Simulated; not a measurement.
# Mg5SiSb2: from a guess to a relaxed structure, part 3 of 3

The task: take a trial cell of Mg5SiSb2 to zero force and stress.

DFT PBE, scalar-relativistic, plane waves, PAW. The steps go on from the part before.

**5. Second relaxation, mesh chosen anew**

File input.yaml:

```yaml
crystal:
  lattice:
    - [4.5146127548, 0.0, 0.0]
    - [0.0, 4.5146127548, 0.0]
    - [0.0, 0.0, 8.7121175221]
  atoms:
    - { symbol: Mg, position: [0.0, 0.5, 0.265512692] }
    - { symbol: Mg, position: [0.5, 0.0, 0.734487308] }
    - { symbol: Mg, position: [0.5, 0.0, 0.265512692] }
    - { symbol: Mg, position: [0.0, 0.5, 0.734487308] }
    - { symbol: Mg, position: [0.5, 0.5, 0.0] }
    - { symbol: Si, position: [0.0, 0.0, 0.5] }
    - { symbol: Sb, position: [0.0, 0.0, 0.0] }
    - { symbol: Sb, position: [0.5, 0.5, 0.5] }
basis:
  ecutwfc: 420
kpoints:
  mp_grid: { grid: [8, 8, 6] }
hamiltonian:
  xc: pbe
scf:
  occupations: { method: gaussian, width: 0.1 }
output:
  forces: true
  stress: true
  eigenvalues: true
  write_density: true
  write_potential: true
  elf: true
  volumetric_format: npy
relax:
  adjacent_minimum: "off"
  f_tol: 0.01
  max_steps: 80
  cell: { stress_tol: 0.05 }
```

On the command line:

```sh
> dft run input.yaml --threads 1 --pin off --max-ram 2560MiB --backend cpu --events-out ev --progress --plain --runs-dir out
```

What it wrote:

```text
Warning: RAYON_NUM_THREADS=1 ignored (pool sized by the plan → 1); use --threads N
Engine: dft, x86_64-unknown-linux-gnu
Pseudopotentials: kind: paw
Pseudopotential: Mg, paw, valence charge 10, recommended cutoff 420 eV (normal), Mg.paw
Pseudopotential: Si, paw, valence charge 4, recommended cutoff 420 eV (normal), Si.paw
Pseudopotential: Sb, paw, valence charge 15, recommended cutoff 420 eV (normal), Sb.paw
Functional definition: PBE
  parameter kappa = 0.804
  parameter beta = 0.06672455060314922
  exchange = pbe_x(kappa = kappa, mu = beta*pi^2/3)
  correlation = pbe_c(beta = beta)
Crystal: 8 atoms, lattice volume = 177.568 Å³
Basis set: ecut = 420 eV, 3477 PW (Γ), exchange–correlation on 64×64×120 points (8 copies of the dense FFT grid, shifted against one another)
Bands: 51, of which v1, the nominal top of the filled ones, is band 42 counted from 1 (41 counted from 0)
Symmetry: 16 space group operations
Space group: P4/mmm (ITA 123), of the structure as read, at distance tolerance 5.6e-5 Å
k-points: 60 of 384
Non-local potential: Mg, projectors of the file, l = 0: 3, l = 1: 2, l = 2: 1
Non-local potential: Si, projectors of the file, l = 0: 2, l = 1: 2, l = 2: 2
Non-local potential: Sb, projectors of the file, l = 0: 2, l = 1: 2, l = 2: 2, l = 3: 2
PAW form: soft (Blöchl's): semilocal exchange-correlation on the pseudo side does not see the compensation charge
PAW one-centre angular grid: Mg, 110 points (default); XC on 64 Gauss nodes
PAW one-centre angular grid: Si, 110 points (default); XC on 64 Gauss nodes
PAW one-centre angular grid: Sb, 590 points (default); XC on 64 Gauss nodes
Initial density: superposition of atomic densities (neutral atoms: chi_scale 0, normalization atom), corrected by the library's trained network
Initial wavefunctions: pseudopotential atomic-orbital guess
Functional: x = pbe(κ = 0.804, μ = 0.2195149727645171), c = pbe(β = 0.06672455060314922)
SCF iter   1: F=—  HF=-23224.272673 eV  |F-HF|=—  |Δ(HF+E_count)|=         —  Δρ=1.62e-3  dr2=1.92e-2  ethr=1.77e-3  ⟨swp⟩=9.6  Hψ=14836  notcnv=0  defer=6
preconditioner: auto → Kerker (q_TF=auto, 2.408 Å⁻¹)  [metal: Δε(μ)=0.005 eV  Ē_g=6.725 eV  σ=0.100 eV  W_gap=0.03  n_scr=38 (ndim 8)  ℏωp=13.7 eV  f_vac=0.000  D(μ)=2.96/eV (n_scr^D=16)]
SCF iter   2: F=—  HF=-23224.271242 eV  |F-HF|=—  |Δ(HF+E_count)|=   1.43e-3  Δρ=1.08e-3  dr2=1.07e-2  ethr=2.28e-5  ⟨swp⟩=1.9  Hψ=3771  notcnv=0  defer=7
SCF iter   3: F=—  HF=-23224.269674 eV  |F-HF|=—  |Δ(HF+E_count)|=   1.57e-3  Δρ=2.07e-4  dr2=2.63e-4  ethr=1.27e-5  ⟨swp⟩=2.0  Hψ=3405  notcnv=0  defer=7
SCF iter   4: F=—  HF=-23224.269619 eV  |F-HF|=—  |Δ(HF+E_count)|=   5.56e-5  Δρ=9.74e-5  dr2=3.80e-5  ethr=3.13e-7  ⟨swp⟩=2.0  Hψ=4238  notcnv=0  defer=7
SCF iter   5: F=—  HF=-23224.269579 eV  |F-HF|=—  |Δ(HF+E_count)|=   3.96e-5  Δρ=2.93e-5  dr2=8.04e-6  ethr=4.53e-8  ⟨swp⟩=2.0  Hψ=3572  notcnv=0  defer=7
SCF iter   6: F=—  HF=-23224.269578 eV  |F-HF|=—  |Δ(HF+E_count)|=   1.35e-6  Δρ=1.03e-5  dr2=8.76e-7  ethr=9.57e-9  ⟨swp⟩=2.0  Hψ=3636  notcnv=0  defer=7
SCF iter   7: F=-23224.269578 eV  HF=-23224.269578 eV  |F-HF|=2.60e-8  |Δ(HF+E_count)|=   1.49e-7  Δρ=2.81e-6  dr2=3.91e-8  ethr=1.19e-10  ⟨swp⟩=13.1  Hψ=21999  notcnv=0
SCF 1 converged in 7 iterations: F = -23224.269578 eV  dr2 = 3.91e-8
relax step   1: F+E_penalty+E_count = -23224.26957761 eV  Δ(F+E_penalty+E_count) = +0.000e0 eV  max|allowed force component| = 1.958e-2 eV/Å  Δτ_max = 0.0000 Å  P = -0.047 GPa  Ω = 177.568 Å³  (7 SCF iters, dr2 threshold 1.00e-7 eV, accepted)
Crystal: 8 atoms, lattice volume = 177.316 Å³
Initial density: handed on by an earlier stage of this run
Initial wavefunctions: those handed on with the density
iter 1 solved again at ethr=5.07e-7 eV; its pass at ethr=3.10e-3 eV (dr2=4.26e-4 eV) is discarded
SCF iter   1: F=—  HF=-23224.270102 eV  |F-HF|=—  |Δ(HF+E_count)|=         —  Δρ=3.08e-4  dr2=4.29e-4  ethr=5.07e-7  ⟨swp⟩=2.9  Hψ=14680  notcnv=0
preconditioner: auto → Kerker (q_TF=auto, 2.409 Å⁻¹)  [metal: Δε(μ)=0.016 eV  Ē_g=6.718 eV  σ=0.100 eV  W_gap=0.09  n_scr=38 (ndim 8)  ℏωp=13.7 eV  f_vac=0.000  D(μ)=2.79/eV (n_scr^D=16)]
SCF iter   2: F=—  HF=-23224.270069 eV  |F-HF|=—  |Δ(HF+E_count)|=   3.27e-5  Δρ=1.80e-4  dr2=2.02e-4  ethr=5.07e-7  ⟨swp⟩=1.0  Hψ=3060  notcnv=0
SCF iter   3: F=—  HF=-23224.270040 eV  |F-HF|=—  |Δ(HF+E_count)|=   2.88e-5  Δρ=3.14e-5  dr2=8.54e-6  ethr=2.40e-7  ⟨swp⟩=2.0  Hψ=3800  notcnv=0
SCF iter   4: F=—  HF=-23224.269992 eV  |F-HF|=—  |Δ(HF+E_count)|=   4.79e-5  Δρ=1.10e-5  dr2=3.91e-7  ethr=1.02e-8  ⟨swp⟩=2.0  Hψ=4033  notcnv=0
SCF iter   5: F=—  HF=-23224.269992 eV  |F-HF|=—  |Δ(HF+E_count)|=   3.57e-8  Δρ=3.57e-6  dr2=4.83e-8  ethr=4.66e-10  ⟨swp⟩=2.0  Hψ=5316  notcnv=0
SCF iter   6: F=-23224.269992 eV  HF=-23224.269992 eV  |F-HF|=2.99e-9  |Δ(HF+E_count)|=   6.14e-9  Δρ=9.81e-7  dr2=5.17e-9  ethr=3.24e-11  ⟨swp⟩=8.7  Hψ=17083  notcnv=0
SCF 2 converged in 6 iterations: F = -23224.269992 eV  dr2 = 5.17e-9
relax step   2: F+E_penalty+E_count = -23224.26999227 eV  Δ(F+E_penalty+E_count) = -4.147e-4 eV  max|allowed force component| = 8.871e-3 eV/Å  Δτ_max = 0.0066 Å  P = -0.003 GPa  Ω = 177.316 Å³  energy of the carried Pulay correction = +2.394e-5 eV  (6 SCF iters, dr2 threshold 2.72e-8 eV, accepted)
Initial wavefunctions: pseudopotential atomic-orbital guess (no wavefunctions were taken with the density)
iter 1 solved again at ethr=1.11e-7 eV; its pass at ethr=3.10e-3 eV (dr2=9.31e-5 eV) is discarded
SCF iter   1: F=—  HF=-23224.270012 eV  |F-HF|=—  |Δ(HF+E_count)|=         —  Δρ=9.96e-6  dr2=1.84e-8  ethr=1.11e-7  ⟨swp⟩=3.4  Hψ=21918  notcnv=0
eigensolver tolerance schedule: the retry pair's looser diagonalisation over-reported the residual by 5056.75 of it (diagonalisation noise at 0.22 of the residual, at the tolerance the schedule requests for it); recorded, not acted on — ethr = c·dr2/N_el stays at c = 1.0e-1
preconditioner: auto → Kerker (q_TF=auto, 2.409 Å⁻¹)  [metal: Δε(μ)=0.022 eV  Ē_g=6.719 eV  σ=0.100 eV  W_gap=0.12  n_scr=38 (ndim 8)  ℏωp=13.7 eV  f_vac=0.000  D(μ)=2.78/eV (n_scr^D=16)]
SCF iter   2: F=—  HF=-23224.269969 eV  |F-HF|=—  |Δ(HF+E_count)|=   4.31e-5  Δρ=5.03e-6  dr2=6.48e-9  ethr=2.19e-11  ⟨swp⟩=3.1  Hψ=6928  notcnv=0
SCF iter   3: F=—  HF=-23224.269969 eV  |F-HF|=—  |Δ(HF+E_count)|=   1.22e-7  Δρ=3.32e-6  dr2=3.41e-9  ethr=7.71e-12  ⟨swp⟩=2.3  Hψ=4140  notcnv=0
SCF iter   4: F=—  HF=-23224.269969 eV  |F-HF|=—  |Δ(HF+E_count)|=   9.79e-8  Δρ=4.58e-7  dr2=4.87e-10  ethr=4.06e-12  ⟨swp⟩=2.0  Hψ=4388  notcnv=0
SCF iter   5: F=-23224.269969 eV  HF=-23224.269969 eV  |F-HF|=2.18e-11  |Δ(HF+E_count)|=  3.38e-10  Δρ=1.62e-7  dr2=5.03e-11  ethr=1.00e-12  ⟨swp⟩=6.5  Hψ=15430  notcnv=0
SCF 3 converged in 5 iterations: F = -23224.269969 eV  dr2 = 5.03e-11
relax step   3: F+E_penalty+E_count = -23224.26996944 eV  Δ(F+E_penalty+E_count) = +2.283e-5 eV  max|allowed force component| = 8.875e-3 eV/Å  Δτ_max = 0.0000 Å  P = -0.003 GPa  Ω = 177.316 Å³  stress off target by 6.86e-3 GPa  SCF on the basis re-selected at this cell (its energy is not comparable with the rows above)  (5 SCF iters)
basis re-selected at this cell: Δ(F+E_penalty+E_count) = +2.283e-5 eV, ΔP = -0.000 GPa vs the last step (what re-selecting the basis moved, of the pressure what is left beyond the Pulay correction that the steps carried, after the strain that the cell walked since its last selection, with what the two solves' SCF thresholds leave and, on support functions, any second-order correction that the steps lacked; it is no measure of the basis error at this ecutwfc). This SCF's stress stands 6.86e-3 GPa from its target on what of the cell is left free (relax.cell.stress_tol is 5.00e-2 GPa) and its largest allowed force component is 8.87e-3 eV/Å (relax.f_tol is 1.00e-2 eV/Å): within both
SCF converged after 5 iterations
Free energy (F): -23224.269969 eV
Harris-Foulkes:  -23224.269969 eV  (|F-HF|=2.18e-11)
Internal energy: -23224.256049 eV  (E = F + TS)
E sigma→0 (E₀):  -23224.263009 eV
Entropy (-TS):   -0.013921 eV (-1.740 meV/atom)
Fermi energy:    8.312284 eV
--- Per-component energies (eV) ---
  E_band       = -2049.318977
  E_kinetic    = 829.786613
  E_local      = -11137.459104  (includes V_loc(G=0)·N_el)
  E_nonlocal   = 1229.296355
  E_hartree    = 4295.136666
  E_xc         = -475.985898
  E_vxc        = -425.021397  (∫ρ·V_xc dr)
  E_paw        = -11127.467122  (= ΣΔE_a)
  E_vpaw       = -1136.194537  (= ΣTr[D̂ρ^β])
  E_aug_tail   = -0.000003  (compensation charges beyond the density's cutoff)
  E_ewald      = -6837.563555
  E_smearing   = -0.013921  (= −TS)
  E_closure    = 0.000000  (closes the sum)
  Σ components = -23224.269969   (vs F -23224.269969, Δ=0.00e0)
--- Forces (eV/Å), atoms counted from 1 ---
  atom   1  Mg     0.00000000     0.00000000     0.00887484
  atom   2  Mg    -0.00000000     0.00000000    -0.00887484
  atom   3  Mg    -0.00000000     0.00000000     0.00887484
  atom   4  Mg     0.00000000     0.00000000    -0.00887484
  atom   5  Mg     0.00000000    -0.00000000     0.00000000
  atom   6  Si    -0.00000000     0.00000000     0.00000000
  atom   7  Sb     0.00000000     0.00000000     0.00000000
  atom   8  Sb     0.00000000     0.00000000     0.00000000
  max |Σ_I F_I| component: 6.94e-18 eV/Å
--- Stress (GPa, compression-positive) ---
       -0.006858       0.000000       0.000000
        0.000000      -0.006858       0.000000
        0.000000       0.000000       0.005474
  P = ⅓ Tr σ = -0.0027 GPa (-0.027 kbar)
--- Band table (eV; the first three rows and the last of 60) ---
  k-point 0: bands = ["-68.1486", "-68.1486", "-68.1467", "-68.1466", "-68.0521", "-34.9104", "-34.9104", "-34.9102", "-34.9102", "-34.9051", "-34.9050", "-34.9019", "-34.9014", "-34.8948", "-34.8948", "-34.8947", "-34.8947", "-34.8139", "-34.8139", "-34.7924", "-20.8597", "-20.8430", "-20.8384", "-20.8384", "-20.8159", "-20.6436", "-20.6409", "-20.6409", "-20.6406", "-20.6396", "-2.9128", "-1.7682", "1.8884", "2.6182", "4.9546", "4.9546", "5.6356", "5.9267", "6.4346", "6.4346", "7.8798", "8.3730", "8.7025", "9.2722", "9.2722", "9.6838", "11.0362", "11.0362", "11.2453", "11.4157", "12.9824"]
  k-point 1: bands = ["-68.1486", "-68.1486", "-68.1467", "-68.1466", "-68.0521", "-34.9104", "-34.9104", "-34.9102", "-34.9102", "-34.9052", "-34.9048", "-34.9019", "-34.9015", "-34.8948", "-34.8948", "-34.8947", "-34.8947", "-34.8139", "-34.8139", "-34.7924", "-20.8597", "-20.8430", "-20.8384", "-20.8384", "-20.8159", "-20.6436", "-20.6409", "-20.6409", "-20.6406", "-20.6396", "-2.8981", "-1.8056", "2.0252", "2.6247", "4.9015", "4.9678", "4.9678", "6.3839", "6.3839", "6.5517", "7.7373", "8.4122", "9.1868", "9.4450", "9.4450", "9.5424", "10.8763", "11.0386", "11.0386", "11.6561", "12.3781"]
  k-point 2: bands = ["-68.1486", "-68.1486", "-68.1467", "-68.1466", "-68.0521", "-34.9104", "-34.9104", "-34.9102", "-34.9102", "-34.9053", "-34.9047", "-34.9018", "-34.9015", "-34.8948", "-34.8948", "-34.8947", "-34.8947", "-34.8139", "-34.8139", "-34.7924", "-20.8597", "-20.8430", "-20.8384", "-20.8384", "-20.8159", "-20.6436", "-20.6409", "-20.6409", "-20.6406", "-20.6396", "-2.8662", "-1.8808", "2.3611", "2.6648", "4.0977", "4.9961", "4.9961", "6.2867", "6.2867", "6.8288", "8.0220", "8.5139", "9.2812", "9.7662", "9.9112", "9.9112", "10.5299", "11.0429", "11.0429", "11.4791", "11.4791"]
  k-point 59: bands = ["-68.1476", "-68.1476", "-68.1476", "-68.1476", "-68.0521", "-34.9139", "-34.9133", "-34.9102", "-34.9101", "-34.9034", "-34.9034", "-34.9034", "-34.9034", "-34.8951", "-34.8950", "-34.8920", "-34.8920", "-34.8139", "-34.8139", "-34.7922", "-20.8555", "-20.8447", "-20.8391", "-20.8391", "-20.8142", "-20.6422", "-20.6415", "-20.6415", "-20.6409", "-20.6365", "-1.2396", "-0.8547", "0.9312", "2.7596", "2.7596", "3.8322", "3.8322", "4.3474", "5.6820", "6.0234", "6.9491", "7.6132", "8.1389", "8.1389", "8.1747", "8.1747", "12.9081", "12.9081", "13.2213", "13.2244", "14.4644"]
--- Relaxed structure (2 steps of the walk, 2 accepted, 1 SCFs on fresh bases) ---
  F+E_penalty+E_count = -23224.26996944 eV   max|allowed force component| = 8.875e-3 eV/Å   (the final SCF, on the basis selected at the relaxed cell)
  cell:  # Å, volume = 177.3164 Å³
    - [4.507670201952005, 0.0, 0.0]
    - [0.0, 4.507670201952005, 0.0]
    - [0.0, 0.0, 8.726592027919972]
  atoms:
    - { symbol: Mg, position: [4.124347209454049e-36, 0.5, 0.26475501824376774] }
    - { symbol: Mg, position: [0.5, 7.91541383632595e-37, 0.7352449817562322] }
    - { symbol: Mg, position: [0.5, 7.91541383632595e-37, 0.26475501824376774] }
    - { symbol: Mg, position: [4.124347209454049e-36, 0.5, 0.7352449817562322] }
    - { symbol: Mg, position: [0.5, 0.5, 0.0] }
    - { symbol: Si, position: [-5.415809466959862e-37, 1.2498021846830452e-37, 0.49999999999999994] }
    - { symbol: Sb, position: [-1.5414226944424223e-36, 1.2498021846830452e-37, 0.0] }
    - { symbol: Sb, position: [0.5, 0.5, 0.49999999999999994] }
```

It took 3.7 min on 1 thread of Intel Xeon at 2.50GHz (Skylake/Cascade Lake), shared host; peak memory 0.69 GiB.

Step by step:

```
step  energy from step 1 (eV/cell)  largest force component (eV/Å)  pressure (GPa)  volume (Å³)
   1                        0.0000                          0.0196           -0.05       177.57
   2                       -0.0004                          0.0089            0.00       177.32
   3                       -0.0004                          0.0089            0.00       177.32
```

Step 1 is the start. Step 3 repeats the geometry before it on a plane-wave basis chosen anew for that cell, so its energy need not be comparable with the rows above.

|  | before | after | change |
| --- | --- | --- | --- |
| a (Å) | 4.515 | 4.508 | -0.2 % |
| b (Å) | 4.515 | 4.508 | -0.2 % |
| c (Å) | 8.712 | 8.727 | +0.2 % |
| volume (Å³/atom) | 22.20 | 22.16 | -0.1 % |
| shortest distance (Å) | 3.044 | 3.049 | +0.1 % |
| space group (0.01 Å) | P4/mmm | P4/mmm | same |

The run keeps the 16 symmetry operations of the start, so it could not have lowered the symmetry.

Density in a lattice plane of the grid's cell (edges 4.51 and 8.73 Å, at 0.000 of the third edge), which holds Mg and Si and Sb.

Ten even steps from '0' (0.04 e/Å³) to '9' (26.03 e/Å³):
```
310000000001
000000000000
000000000000
000000100000
000003930000
000002520000
000000000000
000000000000
000000000000
000000000000
000000000000
000000000000
000000000000
000002520000
000003930000
000000100000
000000000000
000000000000
310000000001
830000000003
```
Columns run along the first of these edges and rows up along the second, over one cell in 12 and 20 even steps from the bottom left corner. Atoms in the plane (fractional): Mg at (0.50, 0.74), Mg at (0.50, 0.26), Si at (1.00, 0.50), Sb at (1.00, 0.00).

ELF in the same plane.

Ten even steps from '0' (0.00) to '9' (0.84):
```
014552125541
345653235654
556531013565
333203430233
122124242122
444114441144
887511211578
999741114799
679742124797
857741114775
679742124797
999741114799
887511211578
444114441144
122124242122
333203430233
556531013565
345653235654
014552125541
003552125530
```
Columns run along the first of these edges and rows up along the second, over one cell in 12 and 20 even steps from the bottom left corner. Atoms in the plane (fractional): Mg at (0.50, 0.74), Mg at (0.50, 0.26), Si at (1.00, 0.50), Sb at (1.00, 0.00).

Both are smooth fields of the valence electrons: close to the nuclei they are not physical.

Maxima of ELF outside the ion cores: 0.85 beside Si, off the lines to its neighbours, 1.0 Å from Si; 0.59 on the Sb–Mg line, 1.4 Å from Sb; 0.58 on the Mg–Mg line, 1.6 Å from Mg.

**6. Summary of results**

What follows sums up all 3 parts. Changes of volume or cell count from the first structure of part 1.

| quantity | value |
| --- | --- |
| symmetry at the end (tolerance 0.05 Å) | space group P4/mmm (No. 123) |
| conventional cell | a = 4.508 Å, b = 4.508 Å, c = 8.727 Å, α = 90.00°, β = 90.00°, γ = 90.00° |
| volume | 22.16 Å³/atom |
| energy over the elements | -0.06 eV/atom |
| gap on the mesh | none (metal) |

The space group P4/mmm (No. 123) is kept, and the volume per atom grows by 19.4 % from the first guess. A negative formation energy is needed for stability but isn't enough; other structures and compounds were not set against it here. No finished test with a distortion of lower symmetry is shown, so the end may be a saddle point. Spin-orbit coupling is left out for Sb.
